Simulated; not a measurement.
**AlGaH₄SSi: one molecule under many settings**

How do the results and run time of AlGaH₄SSi respond when the settings are drawn wide?

The runs use an electronic-structure code, Gaussian basis; the settings change from run to run.

### Step 1. The relaxed structure

The structure was relaxed beforehand with PBE0-D4 in a triple-zeta def2 set.

SMILES `[AlH]1[SiH2][GaH][S]1`, 8 atoms, charge 0, spin multiplicity 1.

Atoms are counted from 1 here; the program's logs count them from 0.

Bond lengths: Al1–Si2 2.440 Å, Al1–S4 2.193 Å, Al1–H5 1.584 Å, Si2–Ga3 2.413 Å, Si2–H6 1.491 Å, Si2–H7 1.492 Å, Ga3–S4 2.250 Å, Ga3–H8 1.565 Å. Angles: Si2–Al1–S4 98.5°, Si2–Al1–H5 139.1°, S4–Al1–H5 122.4°, Al1–Si2–Ga3 77.4°, Al1–Si2–H6 121.0°, Al1–Si2–H7 117.3°, Ga3–Si2–H6 116.6°, Ga3–Si2–H7 113.3°, H6–Si2–H7 108.3°, Si2–Ga3–S4 97.8°, Si2–Ga3–H8 144.8°, S4–Ga3–H8 117.5°, Al1–S4–Ga3 86.1°.

### Step 2. wPBEh/6-31G*

Set apart from the defaults: multiplicity 3, atoms shaken by 0.15 Å, relativity set to none.

in.yaml reads:

```yaml
crystal:
  periodic: [false, false, false]
  atoms:
    - {symbol: Al, position_ang: [-0.518200, 1.055992, -1.203871]}
    - {symbol: Si, position_ang: [0.968841, 0.458617, 0.609186]}
    - {symbol: Ga, position_ang: [-0.390835, -1.201486, 0.411980]}
    - {symbol: S, position_ang: [-1.471513, -0.848755, -1.241878]}
    - {symbol: H, position_ang: [-0.736447, 2.607230, -1.930786]}
    - {symbol: H, position_ang: [0.925949, 0.763242, 2.093755]}
    - {symbol: H, position_ang: [2.576948, 0.195248, 0.314760]}
    - {symbol: H, position_ang: [-0.993833, -2.784473, 0.937625]}
basis:
  gaussian: {orbitals: "6-31G*"}
magnetization: {spin_polarized: true, initial_magnetization: 2}
hamiltonian: {xc: {name: wPBEh}, pseudopotentials: {relativity: none}}
```

Launch:

```sh
> dft run in.yaml --threads 2 --pin off --events-out ev --progress --plain --max-ram 4352MiB
```

Log:

```text
Functional definition: wPBEh
  name "wPBEh"
  cite "Heyd, Scuseria & Ernzerhof, J. Chem. Phys. 118, 8207 (2003) doi:10.1063/1.1564060"
  cite "Krukau, Vydrov, Izmaylov & Scuseria, J. Chem. Phys. 125, 224106 (2006) doi:10.1063/1.2404663"
  cite "Heyd & Scuseria, J. Chem. Phys. 120, 7274 (2004) doi:10.1063/1.1668634"
  cite "Ernzerhof & Perdew, J. Chem. Phys. 109, 3313 (1998) doi:10.1063/1.476928"
  cite "Perdew, Burke & Ernzerhof, Phys. Rev. Lett. 77, 3865 (1996) doi:10.1103/PhysRevLett.77.3865"
  parent pbe
  parameter a = 0.25
  parameter omega = 0.11/bohr
  exchange = wpbe_x - a*pbe_x_sr(omega) + a*exact_x_sr(omega)
  correlation = pbe_c
935 factors; integrals over basis functions are off by at most 8.6e-4 eV
119 factors; integrals over basis functions are off by at most 3.2e-7 eV
mean field evaluation 1: about -77723.1449 eV, gradient 2.1e1 eV
mean field evaluation 2: about -77716.6654 eV, gradient 3.5e1 eV
mean field evaluation 4: about -77725.2908 eV, gradient 3.0e0 eV
mean field evaluation 8: about -77725.4476 eV, gradient 8.8e-1 eV
mean field evaluation 16: about -77725.4608 eV, gradient 2.2e-2 eV
mean field evaluation 32: about -77725.4608 eV, gradient 5.9e-5 eV
mean field -77725.46081461 eV, -2856.3580007273 hartree, gradient 1.6e-5 eV, S^2 2.012766; 7 other end points of the search recorded, 0 dependent functions left out
reference -77725.46087012 eV, -2856.3580027672 hartree; 40, 38 occupied and 60, 62 virtual orbitals, 935 factors
Total energy: -77725.46087012 eV, -2856.3580027672 hartree
```

Wall time 14 s (2 threads of Arm Neoverse V1, shared host).

⟨S²⟩ 2.013.

### Step 3. PBEsol/def2-mTZVP

Set apart from the defaults: atoms shaken by 0.08 Å, density fitting with def2-universal-jkfit.

in.yaml reads:

```yaml
crystal:
  periodic: [false, false, false]
  atoms:
    - {symbol: Al, position_ang: [-0.493130, 1.152894, -1.100988]}
    - {symbol: Si, position_ang: [0.877597, 0.623663, 0.829007]}
    - {symbol: Ga, position_ang: [-0.437532, -1.538802, 0.414731]}
    - {symbol: S, position_ang: [-1.550980, -0.826965, -1.421426]}
    - {symbol: H, position_ang: [-0.699770, 2.267356, -2.137444]}
    - {symbol: H, position_ang: [0.909572, 1.225929, 2.182341]}
    - {symbol: H, position_ang: [2.335214, 0.067976, 0.327382]}
    - {symbol: H, position_ang: [-0.914730, -2.917601, 1.002501]}
basis:
  gaussian: {orbitals: def2-mTZVP, fitting: {mean_field: def2-universal-jkfit}}
hamiltonian: {xc: {name: PBEsol}}
```

Launched as before.

Log:

```text
Functional definition: PBEsol
  name "PBEsol"
  cite "Perdew et al., Phys. Rev. Lett. 100, 136406 (2008) doi:10.1103/PhysRevLett.100.136406"
  cite "Perdew, Burke & Ernzerhof, Phys. Rev. Lett. 77, 3865 (1996) doi:10.1103/PhysRevLett.77.3865"
  parent pbesol
  exchange = pbesol_x
  correlation = pbesol_c
722 factors; integrals over basis functions are off by at most 7.5e-1 eV
mean field evaluation 1: about -77646.2506 eV, gradient 4.3e1 eV
mean field evaluation 2: about -77637.9909 eV, gradient 7.8e1 eV
mean field evaluation 4: about -77649.5493 eV, gradient 5.9e0 eV
mean field evaluation 8: about -77649.6486 eV, gradient 1.2e-1 eV
mean field evaluation 16: about -77649.6487 eV, gradient 3.4e-5 eV
mean field -77649.64866925 eV, -2853.5719557726 hartree, gradient 3.4e-5 eV, S^2 0.000000; 0 other end points of the search recorded, 0 dependent functions left out
reference -77649.64871845 eV, -2853.5719575807 hartree; 39, 39 occupied and 75, 75 virtual orbitals, 722 factors
Total energy: -77649.64871845 eV, -2853.5719575807 hartree
```

It took 1.6 s on 2 threads of Arm Neoverse V1, shared host.

### Step 4. B97M-V/STO-3G

in.yaml reads:

```yaml
crystal:
  periodic: [false, false, false]
  atoms:
    - {symbol: Al, position_ang: [-0.483649, 1.052050, -1.188941]}
    - {symbol: Si, position_ang: [0.923211, 0.467742, 0.716976]}
    - {symbol: Ga, position_ang: [-0.462068, -1.492119, 0.464280]}
    - {symbol: S, position_ang: [-1.590532, -0.832706, -1.366769]}
    - {symbol: H, position_ang: [-0.745649, 2.283294, -2.150450]}
    - {symbol: H, position_ang: [0.810868, 1.203683, 2.008303]}
    - {symbol: H, position_ang: [2.367680, 0.209088, 0.448765]}
    - {symbol: H, position_ang: [-0.819862, -2.891022, 1.067835]}
basis:
  gaussian: {orbitals: STO-3G}
hamiltonian: {xc: {name: B97M-V}}
```

Launched as before.

Log (excerpt; [...] marks lines left out):

```text
Functional definition: B97M-V
  name "B97M-V"
  cite "Mardirossian & Head-Gordon, J. Chem. Phys. 142, 074111 (2015) doi:10.1063/1.4907719"
  cite "Becke, J. Chem. Phys. 107, 8554 (1997) doi:10.1063/1.475007"
  cite "Vydrov & Van Voorhis, J. Chem. Phys. 133, 244103 (2010) doi:10.1063/1.3521275"
  # Of w^i u^j: cxij and so on, Table III.
[...]
  gx(w, u) = cx00 + cx01*u + cx02*u^2 + (cx10 + cx11*u)*w
  gss(w, u) = css00 + css02*u^2 + css10*w + (css32*w^3 + css42*w^4)*u^2
  gos(w, u) = cos00 + cos01*u + cos03*u^3 + cos10*w + cos32*w^3*u^2
[...]
      + integral(e_c_pw_mod_opposite_spin*gos(b97_w_opposite, b97_u_opposite)) + vv10(b, c)
521 factors; integrals over basis functions are off by at most 7.1e-5 eV
[...]
mean field -76841.72390282 eV, -2823.8812682374 hartree, gradient 3.8e-6 eV, S^2 0.000000; 7 other end points of the search recorded, 0 dependent functions left out
reference -76841.72394207 eV, -2823.8812696800 hartree; 39, 39 occupied and 10, 10 virtual orbitals, 521 factors
Total energy: -76841.72394207 eV, -2823.8812696800 hartree
```

Run time: 14 s. Hardware: 2 threads of Arm Neoverse V1, shared host.

### Step 5. r2SCANh/def2-mTZVPP

This run has coordinates scaled by 1.05, D4 dispersion, high accuracy.

in.yaml reads:

```yaml
crystal:
  periodic: [false, false, false]
  atoms:
    - {symbol: Al, position_ang: [-0.507832, 1.104653, -1.248388]}
    - {symbol: Si, position_ang: [0.969371, 0.491129, 0.752825]}
    - {symbol: Ga, position_ang: [-0.485171, -1.566725, 0.487494]}
    - {symbol: S, position_ang: [-1.670058, -0.874341, -1.435108]}
    - {symbol: H, position_ang: [-0.782932, 2.397458, -2.257972]}
    - {symbol: H, position_ang: [0.851412, 1.263868, 2.108718]}
    - {symbol: H, position_ang: [2.486065, 0.219543, 0.471204]}
    - {symbol: H, position_ang: [-0.860855, -3.035574, 1.121227]}
basis:
  gaussian: {orbitals: def2-mTZVPP}
hamiltonian: {xc: {name: r2SCANh}, dispersion: d4}
accuracy: high
output: {forces: true}
```

The command is unchanged.

Log (excerpt; [...] marks lines left out):

```text
Functional definition: r2SCANh
  name "r2SCANh"
  cite "Bursch, Neugebauer, Ehlert & Grimme, J. Chem. Phys. 156, 134105 (2022) doi:10.1063/5.0086040"
  cite "Furness, Kaplan, Ning, Perdew & Sun, J. Phys. Chem. Lett. 11, 8208 (2020) doi:10.1021/acs.jpclett.0c02405"
  cite "Furness, Kaplan, Ning, Perdew & Sun, J. Phys. Chem. Lett. 11, 9248 (2020) doi:10.1021/acs.jpclett.0c03077"
  parent r2scan
[...]
2592 factors; integrals over basis functions are off by at most 5.3e-9 eV
[...]
mean field -77751.99993915 eV, -2857.3332955654 hartree, gradient 4.2e-8 eV, S^2 0.000000; 0 other end points of the search recorded, 0 dependent functions left out
[...]
reference -77751.99994017 eV, -2857.3332956028 hartree; 39, 39 occupied and 93, 93 virtual orbitals, 2592 factors
Total energy: -77752.06164083 eV, -2857.3355630603 hartree
Atom 0 at    -0.507832     1.104653    -1.248388 Å, force    -0.283757    -0.486470    -0.028492 eV/Å
Atom 1 at     0.969371     0.491129     0.752825 Å, force     0.050133    -0.125727     0.035402 eV/Å
Atom 2 at    -0.485171    -1.566725     0.487494 Å, force    -0.238156     0.127272    -0.367673 eV/Å
Atom 3 at    -1.670058    -0.874341    -1.435108 Å, force     1.133597     0.716638     0.971168 eV/Å
Atom 4 at    -0.782932     2.397458    -2.257972 Å, force     0.165308    -0.757796     0.593303 eV/Å
Atom 5 at     0.851412     1.263868     2.108718 Å, force     0.097899    -0.588906    -1.024267 eV/Å
Atom 6 at     2.486065     0.219543     0.471204 Å, force    -1.143568     0.209170     0.228647 eV/Å
Atom 7 at    -0.860855    -3.035574     1.121227 Å, force     0.218544     0.905819    -0.408087 eV/Å
Dipole moment:     0.275831     0.144691     0.248503 e Å
```

Wall time 25 s (2 threads of Arm Neoverse V1, shared host); peak memory 0.73 GiB.

Largest force 1.656 eV/Å, dipole 1.91 D.

### Step 6. B97M-V/def2-TZVPD

in.yaml reads:

```yaml
crystal:
  periodic: [false, false, false]
  atoms:
    - {symbol: Al, position_ang: [-0.483649, 1.052050, -1.188941]}
    - {symbol: Si, position_ang: [0.923211, 0.467742, 0.716976]}
    - {symbol: Ga, position_ang: [-0.462068, -1.492119, 0.464280]}
    - {symbol: S, position_ang: [-1.590532, -0.832706, -1.366769]}
    - {symbol: H, position_ang: [-0.745649, 2.283294, -2.150450]}
    - {symbol: H, position_ang: [0.810868, 1.203683, 2.008303]}
    - {symbol: H, position_ang: [2.367680, 0.209088, 0.448765]}
    - {symbol: H, position_ang: [-0.819862, -2.891022, 1.067835]}
basis:
  gaussian: {orbitals: def2-TZVPD}
hamiltonian: {xc: {name: B97M-V}}
```

Same command.

Log (excerpt; [...] marks lines left out):

```text
Functional definition: B97M-V
  name "B97M-V"
  cite "Mardirossian & Head-Gordon, J. Chem. Phys. 142, 074111 (2015) doi:10.1063/1.4907719"
  cite "Becke, J. Chem. Phys. 107, 8554 (1997) doi:10.1063/1.475007"
  cite "Vydrov & Van Voorhis, J. Chem. Phys. 133, 244103 (2010) doi:10.1063/1.3521275"
  # Of w^i u^j: cxij and so on, Table III.
[...]
  gx(w, u) = cx00 + cx01*u + cx02*u^2 + (cx10 + cx11*u)*w
  gss(w, u) = css00 + css02*u^2 + css10*w + (css32*w^3 + css42*w^4)*u^2
  gos(w, u) = cos00 + cos01*u + cos03*u^3 + cos10*w + cos32*w^3*u^2
[...]
      + integral(e_c_pw_mod_opposite_spin*gos(b97_w_opposite, b97_u_opposite)) + vv10(b, c)
1412 factors; their error is unknown
[...]
mean field -77739.49518955 eV, -2856.8737544934 hartree, gradient 7.4e-5 eV, S^2 0.000000; 0 other end points of the search recorded, 0 dependent functions left out
reference -77739.49527859 eV, -2856.8737577657 hartree; 39, 39 occupied and 183, 183 virtual orbitals, 1412 factors
Total energy: -77739.49527859 eV, -2856.8737577657 hartree
```

It took 25 s on 2 threads of Arm Neoverse V1, shared host.

### Step 7. PBEsol/def2-mTZVPP

Options: atoms shaken by 0.08 Å, relativity set to none.

in.yaml reads:

```yaml
crystal:
  periodic: [false, false, false]
  atoms:
    - {symbol: Al, position_ang: [-0.458404, 1.067281, -1.193289]}
    - {symbol: Si, position_ang: [0.874964, 0.517758, 0.805424]}
    - {symbol: Ga, position_ang: [-0.601126, -1.475543, 0.402356]}
    - {symbol: S, position_ang: [-1.708854, -0.836649, -1.326493]}
    - {symbol: H, position_ang: [-0.592309, 2.262303, -2.065428]}
    - {symbol: H, position_ang: [0.732008, 1.324910, 2.148421]}
    - {symbol: H, position_ang: [2.443954, 0.234608, 0.462480]}
    - {symbol: H, position_ang: [-0.923287, -2.888585, 1.191701]}
basis:
  gaussian: {orbitals: def2-mTZVPP}
hamiltonian: {xc: {name: PBEsol}, pseudopotentials: {relativity: none}}
```

The command is unchanged.

Log:

```text
Functional definition: PBEsol
  name "PBEsol"
  cite "Perdew et al., Phys. Rev. Lett. 100, 136406 (2008) doi:10.1103/PhysRevLett.100.136406"
  cite "Perdew, Burke & Ernzerhof, Phys. Rev. Lett. 77, 3865 (1996) doi:10.1103/PhysRevLett.77.3865"
  parent pbesol
  exchange = pbesol_x
  correlation = pbesol_c
1330 factors; their error is unknown
mean field evaluation 1: about -77646.7033 eV, gradient 4.2e1 eV
mean field evaluation 2: about -77641.1910 eV, gradient 7.1e1 eV
mean field evaluation 4: about -77649.6874 eV, gradient 5.2e0 eV
mean field evaluation 8: about -77649.7325 eV, gradient 1.1e-1 eV
mean field evaluation 16: about -77649.7326 eV, gradient 3.6e-5 eV
mean field -77649.73255371 eV, -2853.5750384696 hartree, gradient 3.6e-5 eV, S^2 0.000000; 0 other end points of the search recorded, 0 dependent functions left out
reference -77649.73260407 eV, -2853.5750403206 hartree; 39, 39 occupied and 93, 93 virtual orbitals, 1330 factors
Total energy: -77649.73260407 eV, -2853.5750403206 hartree
```

Run time: 1.9 s. Hardware: 2 threads of Arm Neoverse V1, shared host.

### Step 8. CAM-B3LYP/aug-pcseg-2

Options: charge +1, multiplicity 2, D3(BJ) with three-body dispersion.

in.yaml reads:

```yaml
crystal:
  periodic: [false, false, false]
  atoms:
    - {symbol: Al, position_ang: [-0.483649, 1.052050, -1.188941]}
    - {symbol: Si, position_ang: [0.923211, 0.467742, 0.716976]}
    - {symbol: Ga, position_ang: [-0.462068, -1.492119, 0.464280]}
    - {symbol: S, position_ang: [-1.590532, -0.832706, -1.366769]}
    - {symbol: H, position_ang: [-0.745649, 2.283294, -2.150450]}
    - {symbol: H, position_ang: [0.810868, 1.203683, 2.008303]}
    - {symbol: H, position_ang: [2.367680, 0.209088, 0.448765]}
    - {symbol: H, position_ang: [-0.819862, -2.891022, 1.067835]}
basis:
  gaussian: {orbitals: aug-pcseg-2}
total_charge: 1
magnetization: {spin_polarized: true, initial_magnetization: 1}
hamiltonian: {xc: {name: CAM-B3LYP}, dispersion: d3bjatm}
```

The command is unchanged.

Log (excerpt; [...] marks lines left out):

```text
Functional definition: CAM-B3LYP
  name "CAM-B3LYP"
  cite "Yanai, Tew & Handy, Chem. Phys. Lett. 393, 51 (2004) doi:10.1016/j.cplett.2004.06.011"
  cite "Iikura, Tsuneda, Yanai & Hirao, J. Chem. Phys. 115, 3540 (2001) doi:10.1063/1.1383587"
  cite "Becke, Phys. Rev. A 38, 3098 (1988) doi:10.1103/PhysRevA.38.3098"
  cite "Lee, Yang & Parr, Phys. Rev. B 37, 785 (1988) doi:10.1103/PhysRevB.37.785"
  cite "Vosko, Wilk & Nusair, Can. J. Phys. 58, 1200 (1980) doi:10.1139/p80-159"
[...]
  # Exact exchange under (alpha + beta erf(omega r))/r, Becke's under what is left of 1/r.
[...]
1712 factors; their error is unknown
632 factors; integrals over basis functions are off by at most 2.5e-5 eV
[...]
mean field -77752.16727204 eV, -2857.3394449355 hartree, gradient 3.8e-5 eV, S^2 0.763232; 4 other end points of the search recorded, 0 dependent functions left out
reference -77752.16743107 eV, -2857.3394507798 hartree; 39, 38 occupied and 262, 263 virtual orbitals, 1712 factors
Total energy: -77752.40365303 eV, -2857.3481317768 hartree
```

Wall time 2.4 min (2 threads of Arm Neoverse V1, shared host); peak memory 1.7 GiB.

⟨S²⟩ 0.763.

### Step 9. wB97M-V/def2-TZVPD

Set apart from the defaults: charge -1, multiplicity 2, restricted open-shell orbitals.

Changes to in.yaml since step 8:

```diff
@@ -12,5 +12,6 @@
 basis:
-  gaussian: {orbitals: aug-pcseg-2}
-total_charge: 1
-magnetization: {spin_polarized: true, initial_magnetization: 1}
-hamiltonian: {xc: {name: CAM-B3LYP}, dispersion: d3bjatm}
+  gaussian: {orbitals: def2-TZVPD}
+total_charge: -1
+magnetization: {spin_polarized: false, initial_magnetization: 1}
+hamiltonian: {xc: {name: wB97M-V}}
+output: {forces: true}
```

Launched as before.

Log (excerpt; [...] marks lines left out):

```text
Functional definition: wB97M-V
  name "wB97M-V"
  cite "Mardirossian & Head-Gordon, J. Chem. Phys. 144, 214110 (2016) doi:10.1063/1.4952647"
  cite "Becke, J. Chem. Phys. 107, 8554 (1997) doi:10.1063/1.475007"
  cite "Vydrov & Van Voorhis, J. Chem. Phys. 133, 244103 (2010) doi:10.1063/1.3521275"
  # Of w^i u^j: cxij and so on, Table III.
[...]
  gx(w, u) = 1 - cx + cx01*u + cx10*w
  gss(w, u) = css00 + css04*u^4 + css10*w + css20*w^2 + css43*w^4*u^3
  gos(w, u) = cos00 + cos10*w + (cos20 + cos21*u)*w^2 + (cos60 + cos61*u)*w^6
[...]
      + integral(e_c_pw_mod_opposite_spin*gos(b97_w_opposite, b97_u_opposite)) + vv10(b, c)
1464 factors; their error is unknown
448 factors; integrals over basis functions are off by at most 3.0e-5 eV
[...]
mean field -77751.39401240 eV, -2857.3110281681 hartree, gradient 1.3e-5 eV, S^2 0.750000; 6 other end points of the search recorded, 0 dependent functions left out
[...]
reference -77751.39408650 eV, -2857.3110308911 hartree; 40, 39 occupied and 182, 183 virtual orbitals, 1464 factors
Total energy: -77751.39408650 eV, -2857.3110308911 hartree
Atom 0 at    -0.483649     1.052050    -1.188941 Å, force     0.163880    -0.682153     0.681371 eV/Å
Atom 1 at     0.923211     0.467742     0.716976 Å, force    -0.618513    -0.744153    -0.292594 eV/Å
Atom 2 at    -0.462068    -1.492119     0.464280 Å, force     0.738897     0.635105     0.535372 eV/Å
Atom 3 at    -1.590532    -0.832706    -1.366769 Å, force    -0.825560     0.199442    -1.167102 eV/Å
Atom 4 at    -0.745649     2.283294    -2.150450 Å, force    -0.043730     0.134228    -0.114813 eV/Å
Atom 5 at     0.810868     1.203683     2.008303 Å, force     0.319178     0.216097     0.083823 eV/Å
Atom 6 at     2.367680     0.209088     0.448765 Å, force     0.289697     0.305083     0.230409 eV/Å
Atom 7 at    -0.819862    -2.891022     1.067835 Å, force    -0.023849    -0.063648     0.043532 eV/Å
Dipole moment:     0.088567     0.093588     0.002745 e Å
```

Run time: 3.4 min. Hardware: 2 threads of Arm Neoverse V1, shared host; peak memory 1.9 GiB.

Largest force 1.443 eV/Å.

### Step 10. All runs side by side

| level | charge | multiplicity | geometry | functions | energy (eV) | time |
| --- | --- | --- | --- | --- | --- | --- |
| wPBEh/6-31G* | 0 | 3 | shaken | 100 | -77725.461 | 14 s |
| PBEsol/def2-mTZVP | 0 | 1 | shaken | 114 | -77649.649 | 1.6 s |
| B97M-V/STO-3G | 0 | 1 | relaxed | 49 | -76841.724 | 14 s |
| r2SCANh/def2-mTZVPP | 0 | 1 | scaled | 132 | -77752.062 | 25 s |
| B97M-V/def2-TZVPD | 0 | 1 | relaxed | 222 | -77739.495 | 25 s |
| PBEsol/def2-mTZVPP | 0 | 1 | shaken | 132 | -77649.733 | 1.9 s |
| CAM-B3LYP/aug-pcseg-2 | 1 | 2 | relaxed | 301 | -77752.404 | 2.4 min |
| wB97M-V/def2-TZVPD | -1 | 2 | relaxed | 222 | -77751.394 | 3.4 min |

### Step 11. Outcome

| quantity | value |
| --- | --- |
| runs | 8 |
| quickest | PBEsol/def2-mTZVP, 1.6 s |
| slowest | wB97M-V/def2-TZVPD, 3.4 min |
| spread of total energies, same state and geometry | 897.8 eV |

What this shows: Run time spans a factor of 123, from PBEsol/def2-mTZVP to wB97M-V/def2-TZVPD. The jobs differ in tasks and options as well as level. Total energies at one charge and spin differ by 898 eV between levels, so only differences within one level mean anything.
